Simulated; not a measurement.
**HfTaCN: density of states with PBEsol**

HfTaCN:

```
Ta Hf N C
1.0
     1.59696    0.92200    5.23866
    -1.59696    0.92200    5.23866
     0.00000   -1.84401    5.23866
Ta Hf N C
1 1 1 1
Direct
  0.25366 0.25366 0.25366
  0.74708 0.74708 0.74708
  0.50174 0.50174 0.50174
  0.99753 0.99753 0.99753
```

The cell comes from a database or a generator and needn't be the stable form of this composition.

| Quantity | Value |
| --- | --- |
| Program | unnamed code |
| Task | density of states |
| Functional | PBEsol |
| Potentials or basis | built-in PAW |
| Cutoff | 420 eV (not typed: the program's choice for these potentials) |
| k mesh | 8 × 8 × 8 |
| Occupations | fermi-dirac, width 0.05 eV |
| Spin | no spin polarisation |

The pressure is -8.1 GPa and the largest force is 0.098 eV/Å. The band gap on the k mesh is none (metal or under the smearing width). The density of states at the Fermi level is 1.20 states/eV per cell.

Forces on the atoms (eV/Å):
```
Ta   0.000  0.000 -0.080
Hf   0.000  0.000  0.011
N    0.000  0.000  0.098
C    0.000  0.000 -0.029
```

Stress tensor (GPa, compression positive):
```
-8.10  0.00  0.00
 0.00 -8.10  0.00
 0.00  0.00 -7.98
```

Levels at points of the mesh, in eV from the Fermi level:
| k point | band 22 | band 23 | band 24 | band 25 | band 26 | band 27 |
| --- | --- | --- | --- | --- | --- | --- |
| (0.00, 0.00, 0.00) | -1.57 | -1.57 | -0.70 | -0.70 | -0.62 | 1.48 |
| (0.00, 0.00, -0.50) | -4.44 | -3.67 | -1.10 | 0.38 | 2.98 | 3.22 |
| (0.00, -0.50, -0.50) | -3.88 | -2.48 | -2.38 | 2.77 | 3.05 | 3.53 |
| (-0.50, -0.50, -0.50) | -3.66 | -3.66 | 0.28 | 0.28 | 0.49 | 1.04 |

States per cell in windows of 0.5 eV (zero at the Fermi level; states under -8 eV left out):
| from (eV) | total |
| --- | --- |
| -8.0 | 0.35 |
| -7.5 | 0.86 |
| -7.0 | 0.70 |
| -6.5 | 1.02 |
| -6.0 | 1.18 |
| -5.5 | 1.96 |
| -5.0 | 1.89 |
| -4.5 | 1.62 |
| -4.0 | 1.26 |
| -3.5 | 0.69 |
| -3.0 | 0.30 |
| -2.5 | 0.23 |
| -2.0 | 0.29 |
| -1.5 | 0.46 |
| -1.0 | 0.54 |
| -0.5 | 0.53 |
| 0.0 | 0.62 |
| 0.5 | 0.69 |
| 1.0 | 0.86 |
| 1.5 | 0.93 |
| 2.0 | 1.25 |
| 2.5 | 1.75 |
| 3.0 | 1.48 |
| 3.5 | 1.44 |
| 4.0 | 1.56 |
| 4.5 | 1.37 |
| 5.0 | 1.19 |
| 5.5 | 0.94 |
| 6.0 | 0.66 |
| 6.5 | 0.92 |
| 7.0 | 1.00 |
| 7.5 | 1.03 |

It took 15 s on 2 threads of Arm Neoverse V1, with other jobs on the host, peak memory 0.43 GiB.

Caveat: the pressure holds a Pulay correction of +0.4 GPa for the finite cutoff; the PAW data sets come from PBE, with cores solved anew for the run's functional, which leaves a small shift of forces and pressure; the density of states is complete only up to the lowest level of the last band computed. Spin-orbit coupling is left out, which matters for the levels of Hf, Ta.
